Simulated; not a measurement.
# LiPd: response to strain

Aim: deform LiPd (zz strain of +1 %) and compute stress, forces and field gradients with LAPW, PAW and all-electron datasets made for the crystal.

Program: an electronic-structure code. Level of theory: DFT PBEsol, scalar-relativistic. These are calculated values, not measurements.

### 1 Starting point

The structure is hexagonal, space group P-6m2 (No. 187). Conventional cell: a = 2.767 Å, b = 2.767 Å, c = 4.149 Å, α = 90.00°, β = 90.00°, γ = 120.00°. Li (site symmetry -6m2) is surrounded by 6 Pd at 2.62 Å and 6 Li at 2.77 Å. Around Pd (site symmetry -6m2) lie 6 Li at 2.62 Å and 6 Pd at 2.77 Å.

Structure file:

```
Li Pd
1.0
     2.76700    0.00000    0.00000
    -1.38350    2.39629    0.00000
     0.00000    0.00000    4.14900
Li Pd
1 1
Direct
  0.66667 0.33333 0.00000
  0.00000 0.00000 0.50000
```

Atoms are numbered in the order of the input: Li1, Pd2.

### 2 The deformed structure

Space group P-6m2 before, P-6m2 after.

### 3 LAPW, all electrons

The input, input.yaml:

```yaml
crystal:
  lattice:
    - [2.7669990074, 0.0, 0.0]
    - [-1.3834995037, 2.3962914327, 0.0]
    - [0.0, 0.0, 4.19049]
  atoms:
    - { symbol: Li, position: [0.6666666667, 0.3333333333, 0.0] }
    - { symbol: Pd, position: [0.0, 0.0, 0.5] }
kpoints:
  mp_grid: { grid: [14, 14, 8] }
  band_path:
    path:
      - [0.0, 0.0, 0.0]
      - [0.5, 0.0, 0.0]
      - [0.3333333333, 0.3333333333, 0.0]
      - [0.0, 0.0, 0.0]
      - [0.0, 0.0, 0.5]
      - [0.5, 0.0, 0.5]
      - [0.3333333333, 0.3333333333, 0.5]
      - [0.0, 0.0, 0.5]
      - [0.5, 0.0, 0.5]
    npoints: 5
scf:
  occupations: { method: fermi_dirac, width: 0.05 }
hamiltonian:
  xc: pbesol
  pseudopotentials: { kind: all_electron, lapw: { basis_error: 0.00025 } }
output:
  forces: true
  stress: true
  eigenvalues: true
```

Run with:

```bash
$ dft run input.yaml --threads 1 --pin off --max-ram 3072MiB --backend cpu --events-out ev --progress --plain --runs-dir out
```

Standard output (excerpt; [...] marks lines left out):

```text
LAPW: plane waves up to 8.909 Å⁻¹, error target 2.5e-4 eV per atom; small_component_spin mean_spin; Li in spheres of 1.251 Å, 3 of its electrons in bands, Dirac shells []; Pd in spheres of 1.383 Å, 28 of its electrons in bands, Dirac shells []
[...]
Pseudopotentials: kind: all_electron
Pseudopotential: Li, LAPW, valence charge 3, Koelling and Harmon's equation, gaussian nucleus
Pseudopotential: Pd, LAPW, valence charge 28, Koelling and Harmon's equation, gaussian nucleus
Functional definition: PBEsol
[...]
Crystal: 2 atoms, lattice volume = 27.785 Å³
Basis set: ecut = 302.4263378569792 eV, 311 PW (Γ), exchange–correlation at level 2
Bands: 20, of which v1, the nominal top of the filled ones, is band 16 counted from 1 (15 counted from 0)
Symmetry: 12 space group operations
Space group: P-6m2 (ITA 187), of the structure as read, at distance tolerance 3.0e-5 Å
k-points: 120 of 1568 (time reversal used)
[...]
SCF iter   1: F=—  HF=-137447.214261 eV  |F-HF|=—  |Δ(HF+E_count)|=         —  Δρ=9.13e-2  dr2=5.46e0  ethr=1.76e-2  ⟨swp⟩=2.0  Hψ=15287  notcnv=0
[...]
the basis was enlarged: its passes take 862.2 KiB over the memory plan, 1 of 1 planned eigensolver slots
[...]
SCF iter   9: F=-137444.299431 eV  HF=-137444.299431 eV  |F-HF|=2.24e-9  |Δ(HF+E_count)|=   5.86e-8  Δρ=1.58e-6  dr2=2.18e-9  ethr=5.85e-10  ⟨swp⟩=2.0  Hψ=6580  notcnv=0
[...]
NSCF: frozen V_eff on 41 k-points
SCF converged after 9 iterations
Free energy (F): -137444.299431 eV
[...]
E sigma→0 (E₀):  -137444.297716 eV
Entropy (-TS):   -0.003431 eV (-1.716 meV/atom)
Fermi energy:    12.391531 eV
[...]
--- Forces (eV/Å), atoms counted from 1 ---
  atom   1  Li     0.00000000    -0.00000000    -0.00000000
  atom   2  Pd    -0.00000000     0.00000000     0.00000000
[...]
--- Stress (GPa, compression-positive) ---
       -2.827631       0.000000      -0.000000
        0.000000      -2.827631      -0.000000
       -0.000000      -0.000000      -2.018677
  P = ⅓ Tr σ = -2.5580 GPa (-25.580 kbar)
--- Band table (eV; the first three rows and the last of 120) ---
  k-point 0: bands = ["-311.9757", "-311.9535", "-311.9535", "-311.9533", "-311.9533", "-71.5908", "-37.3260", "-37.1968", "-37.1968", "-32.5858", "6.4548", "8.5261", "9.8500", "9.8500", "11.3660", "11.3660", "13.4810", "19.7947", "28.9209", "28.9209"]
[...]
```

Run time: 20 s. Hardware: 1 thread of Intel Xeon 6975P-C (Granite Rapids), shared host; peak memory 0.5 GiB.

Result: pressure -2.56 GPa; no gap.

### 4 PAW with frozen cores

The input, input.yaml:

```yaml
crystal:
  lattice:
    - [2.7669990074, 0.0, 0.0]
    - [-1.3834995037, 2.3962914327, 0.0]
    - [0.0, 0.0, 4.19049]
  atoms:
    - { symbol: Li, position: [0.6666666667, 0.3333333333, 0.0] }
    - { symbol: Pd, position: [0.0, 0.0, 0.5] }
kpoints:
  mp_grid: { grid: [14, 14, 8] }
scf:
  occupations: { method: fermi_dirac, width: 0.05 }
hamiltonian:
  xc: pbesol
  pseudopotentials: { kind: paw }
output:
  forces: true
  stress: true
  eigenvalues: true
  efg: { contact_densities: true }
  write_density: true
  write_potential: true
  elf: true
  volumetric_format: npy
```

Run with:

```bash
$ dft run input.yaml --threads 1 --pin off --max-ram 3072MiB --backend cpu --events-out ev --progress --plain --runs-dir out
```

Standard output:

```text
Pd: output.efg is read without spin–orbit coupling, which moves field gradients at and beside such atoms by some per cent and up to a factor of two; PAW files take it under magnetization.noncollinear and magnetization.spin_orbit
Engine: dft
Pseudopotentials: kind: paw
Pseudopotential: Li, paw, valence charge 3, recommended cutoff 420 eV (normal)
Pseudopotential: Pd, paw, valence charge 18, recommended cutoff 420 eV (normal)
[... 1 set-up line as earlier in the session ...]
  exchange = pbesol_x
  correlation = pbesol_c
Crystal: 2 atoms, lattice volume = 27.785 Å³
Basis set: ecut = 420 eV, 567 PW (Γ), exchange–correlation on 40×40×60 points (8 copies of the dense FFT grid, shifted against one another)
Bands: 15, of which v1, the nominal top of the filled ones, is band 11 counted from 1 (10 counted from 0)
[... 2 set-up lines as earlier in the session ...]
k-points: 120 of 1568 (time reversal used)
Non-local potential: Li, projectors of the file, l = 0: 3, l = 1: 2, l = 2: 1
Non-local potential: Pd, projectors of the file, l = 0: 2, l = 1: 2, l = 2: 2, l = 3: 1
PAW form: soft (Blöchl's): semilocal exchange-correlation on the pseudo side does not see the compensation charge
PAW frozen core: Pd, regenerated for the run's functional, and the local potential with it (the file was generated under x = pbe(κ = 0.804, μ = 0.2195149727645171), c = pbe(β = 0.06672455060314922))
PAW one-centre angular grid: Li, 110 points (default); XC on 64 Gauss nodes
PAW one-centre angular grid: Pd, 590 points (default); XC on 64 Gauss nodes
Initial density: superposition of atomic densities (neutral atoms: chi_scale 0, normalization atom), corrected by the library's trained network
Initial wavefunctions: pseudopotential atomic-orbital guess
Functional: x = pbesol(κ = 0.804, μ = 0.12345679012345678), c = pbesol(β = 0.046)
SCF iter   1: F=—  HF=-7110.455506 eV  |F-HF|=—  |Δ(HF+E_count)|=         —  Δρ=7.87e-3  dr2=1.63e-2  ethr=1.77e-3  ⟨swp⟩=5.8  Hψ=9752  notcnv=0
preconditioner: auto → none  [metal: Δε(μ)=0.082 eV  Ē_g=10.185 eV  σ=0.050 eV  W_gap=0.38  n_scr=2 (ndim 8)  ℏωp=23.4 eV  f_vac=0.000  D(μ)=0.44/eV (n_scr^D=2)  sad-step TF]
SCF iter   2: F=—  HF=-7110.452467 eV  |F-HF|=—  |Δ(HF+E_count)|=   3.04e-3  Δρ=3.53e-3  dr2=3.35e-3  ethr=7.74e-5  ⟨swp⟩=1.2  Hψ=2796  notcnv=0  defer=6
SCF iter   3: F=—  HF=-7110.451742 eV  |F-HF|=—  |Δ(HF+E_count)|=   7.25e-4  Δρ=3.92e-4  dr2=4.31e-5  ethr=1.60e-5  ⟨swp⟩=2.2  Hψ=2530  notcnv=0  defer=6
SCF iter   4: F=—  HF=-7110.451747 eV  |F-HF|=—  |Δ(HF+E_count)|=   4.40e-6  Δρ=5.37e-5  dr2=4.11e-7  ethr=2.05e-7  ⟨swp⟩=2.2  Hψ=2382  notcnv=0  defer=6
iter 5 did not close the SCF: its close was put off for the readings that it lacked (scf_convergence_deferred on its scf_iter line)
SCF iter   5: F=-7110.451747 eV  HF=-7110.451747 eV  |F-HF|=1.97e-9  |Δ(HF+E_count)|=   3.03e-9  Δρ=5.01e-6  dr2=3.00e-9  ethr=1.96e-9  ⟨swp⟩=2.3  Hψ=2637  notcnv=0  defer=6
SCF iter   6: F=-7110.451747 eV  HF=-7110.451747 eV  |F-HF|=6.91e-11  |Δ(HF+E_count)|=   2.29e-9  Δρ=6.49e-7  dr2=8.79e-11  ethr=1.43e-11  ⟨swp⟩=4.7  Hψ=8731  notcnv=0
SCF 1 converged in 6 iterations: F = -7110.451747 eV  dr2 = 8.79e-11
SCF converged after 6 iterations
Free energy (F): -7110.451747 eV
Harris-Foulkes:  -7110.451747 eV  (|F-HF|=6.91e-11)
Internal energy: -7110.448320 eV  (E = F + TS)
E sigma→0 (E₀):  -7110.450033 eV
Entropy (-TS):   -0.003427 eV (-1.713 meV/atom)
Fermi energy:    11.578390 eV
--- Per-component energies (eV) ---
  E_band       = -341.555048
  E_kinetic    = 537.451953
  E_local      = -2747.799591  (includes V_loc(G=0)·N_el)
  E_nonlocal   = 185.794793
  E_hartree    = 1125.286293
  E_xc         = -178.621207
  E_vxc        = -225.352633  (∫ρ·V_xc dr)
  E_paw        = -3704.846795  (= ΣΔE_a)
  E_vpaw       = -342.222926  (= ΣTr[D̂ρ^β])
  E_aug_tail   = 0.000204  (compensation charges beyond the density's cutoff)
  E_ewald      = -2328.016495
  E_core_change = 0.302524  (= ΣΔE_core)
  E_smearing   = -0.003427  (= −TS)
  E_closure    = 0.000000  (closes the sum)
  Σ components = -7110.451747   (vs F -7110.451747, Δ=0.00e0)
--- Forces (eV/Å), atoms counted from 1 ---
  atom   1  Li     0.00000000    -0.00000000    -0.00000000
  atom   2  Pd     0.00000000     0.00000000     0.00000000
  max |Σ_I F_I| component: 8.10e-18 eV/Å
--- Stress (GPa, compression-positive) ---
       -2.788431      -0.000000      -0.000000
       -0.000000      -2.788431      -0.000000
       -0.000000      -0.000000      -1.997082
  P = ⅓ Tr σ = -2.5246 GPa (-25.246 kbar)
--- PAW observables at the nuclei: V_zz in 10²¹ V/m², potentials from the cell's mean, atoms counted from 1 ---
  atom   1  Li V_zz =    -0.213515   η = 0.0000   by run symmetry: allowed
            electrostatic potential = -173.468634 V   contact ρ = 93.297498 e/Å³
  atom   2  Pd V_zz =    +9.411910   η = 0.0000   by run symmetry: allowed
            electrostatic potential = -7246.534576 V   contact ρ = 864361.907492 e/Å³
--- Band table (eV; the first three rows and the last of 120) ---
  k-point 0: bands = ["-72.4152", "-38.1461", "-38.0172", "-38.0172", "-33.3822", "5.6425", "7.7150", "9.0376", "9.0376", "10.5529", "10.5529", "12.6675", "18.9796", "28.1046", "28.1046"]
  k-point 1: bands = ["-72.4152", "-38.1466", "-38.0172", "-38.0172", "-33.3816", "5.6998", "7.7795", "9.0395", "9.0395", "10.5462", "10.5462", "12.2159", "19.6157", "28.1186", "28.1186"]
  k-point 2: bands = ["-72.4152", "-38.1479", "-38.0172", "-38.0172", "-33.3801", "5.8383", "7.9990", "9.0439", "9.0439", "10.5299", "10.5299", "11.2264", "21.1512", "28.1185", "28.1185"]
  k-point 119: bands = ["-72.3770", "-38.2483", "-38.2033", "-38.1030", "-33.3367", "8.2490", "8.4864", "8.7929", "9.1690", "9.9636", "14.4517", "17.1738", "17.2129", "18.4888", "19.8411"]
```

It took 3.4 s on 1 thread of Intel Xeon 6975P-C (Granite Rapids), shared host; peak memory 0.43 GiB.

Result: pressure -2.52 GPa; no gap; Vzz Li1 -0.21 (η = 0.00), Pd2 9.41 (η = 0.00) (10²¹ V/m²).

Density in a lattice plane of the grid's cell (edges 2.77 and 4.19 Å, at 0.000 of the third edge), which holds Pd.

Ten even steps from ' ' (0.06 e/Å³) to '@' (13.78 e/Å³):
```
                                
                                
                                
                                
                                
....                          ..
----::..                  ..::--
##**++--..              ..--++**
@@%%##==::              ::==##%%
@@@@##++::..          ..::++##@@
@@%%##==::              ::==##%%
##**++--..              ..--++**
----::..                  ..::--
....                          ..
                                
                                
                                
                                
                                
                                
```
Columns run along the first of these edges and rows up along the second, over one cell in 16 and 20 even steps from the bottom left corner. Atoms in the plane (fractional): Pd at (1.00, 0.50).

ELF in the same plane.

Ten even steps from '0' (0.02) to '9' (0.52):
```
4443100000001344
5554310000013455
5555432212234555
5555554434455555
5555544444445555
8776544444445677
9998654444456899
8999864343468999
5799964343469997
4689974343479986
5799964343469997
8999864343468999
9998654444456899
8776544444445677
5555544444445555
5555554434455555
5555432212234555
5554310000013455
4443100000001344
4432100000001234
```
Columns run along the first of these edges and rows up along the second, over one cell in 16 and 20 even steps from the bottom left corner. Atoms in the plane (fractional): Pd at (1.00, 0.50).

Both are smooth fields of the valence electrons: close to the nuclei they are not physical.

### 5 All-electron PAW on datasets made for the crystal

input.yaml, as its differences from that of step 4:

```diff
@@ -14,3 +14,3 @@
   xc: pbesol
-  pseudopotentials: { kind: paw }
+  pseudopotentials: { kind: all_electron, datasets: crystal }
 output:
@@ -20,5 +20 @@
   efg: { contact_densities: true }
-  write_density: true
-  write_potential: true
-  elf: true
-  volumetric_format: npy
```

Run with:

```bash
$ dft run input.yaml --threads 1 --pin off --max-ram 3072MiB --backend cpu --events-out ev --progress --plain --runs-dir out
```

Standard output (excerpt; [...] marks lines left out):

```text
[...]
Pd: output.efg is read without spin–orbit coupling, which moves field gradients at and beside such atoms by some per cent and up to a factor of two; PAW files take it under magnetization.noncollinear and magnetization.spin_orbit
[...]
[... 1 set-up line as earlier in the session ...]
Pseudopotential: Li, paw, valence charge 3, recommended cutoff 260 eV (normal), Koelling and Harmon's equation, gaussian nucleus
Pseudopotential: Pd, paw, valence charge 18, recommended cutoff 260 eV (normal), Koelling and Harmon's equation, gaussian nucleus
[... 1 set-up line as earlier in the session ...]
[...]
Crystal: 2 atoms, lattice volume = 27.785 Å³
Basis set: ecut = 260 eV, 263 PW (Γ), exchange–correlation on 30×30×48 points (8 copies of the dense FFT grid, shifted against one another)
Bands: 15, of which v1, the nominal top of the filled ones, is band 11 counted from 1 (10 counted from 0)
[... 1 set-up line as earlier in the session ...]
[...]
--- Forces (eV/Å), atoms counted from 1 ---
  atom   1  Li     0.00000000     0.00000000    -0.00000000
  atom   2  Pd     0.00000000     0.00000000     0.00000000
[...]
--- Stress (GPa, compression-positive) ---
       -2.827030       0.000000      -0.000000
       -0.000000      -2.827030      -0.000000
       -0.000000      -0.000000      -2.019422
  P = ⅓ Tr σ = -2.5578 GPa (-25.578 kbar)
--- PAW observables at the nuclei: V_zz in 10²¹ V/m², potentials from the cell's mean, atoms counted from 1 ---
  atom   1  Li V_zz =    -0.192836   η = 0.0000   by run symmetry: allowed
            electrostatic potential = -173.245075 V   contact ρ = 93.304111 e/Å³
  atom   2  Pd V_zz =    +9.091314   η = 0.0000   by run symmetry: allowed
            electrostatic potential = -7244.733483 V   contact ρ = 864363.792184 e/Å³
--- Band table (eV; the first three rows and the last of 120) ---
  k-point 0: bands = ["-71.5908", "-37.3260", "-37.1969", "-37.1969", "-32.5857", "6.4548", "8.5262", "9.8499", "9.8499", "11.3659", "11.3659", "13.4810", "19.7947"]
[...]
```

Wall time 11 s (1 thread of Intel Xeon 6975P-C (Granite Rapids), shared host); peak memory 0.64 GiB.

Read from it: pressure -2.56 GPa; no gap; Vzz Li1 -0.19 (η = 0.00), Pd2 9.09 (η = 0.00) (10²¹ V/m²).

### 6 Stress and forces compared

Stress (GPa, compression positive):

```tsv
method	xx	yy	zz	yz	xz	xy
LAPW	-2.83	-2.83	-2.02	0.00	0.00	0.00
PAW	-2.79	-2.79	-2.00	0.00	0.00	0.00
crystal datasets	-2.83	-2.83	-2.02	0.00	0.00	0.00
```

```
          method  pressure (GPa)  Vzz Li1 (10²¹ V/m²)  Vzz Pd2 (10²¹ V/m²)  SCF cycles, all passes
            LAPW           -2.56                    –                    –                       9
             PAW           -2.52                -0.21                 9.41                       6
crystal datasets           -2.56                -0.19                 9.09                      10
```

### 7 What came out

```
                                 quantity                                              value
                                 pressure  LAPW -2.56, PAW -2.52, crystal datasets -2.56 GPa
largest shear or deviatoric stress (LAPW)                                           0.54 GPa
```

The largest part of the stress beyond the pressure is 0.54 GPa in size, in the zz component; the atoms are carried along and not relaxed. No run of the undeformed cell stands beside it, so the pressure holds what the given cell had before the change. PAW: stress within 0.04 GPa of LAPW. Crystal datasets: stress within 0.01 GPa of LAPW.
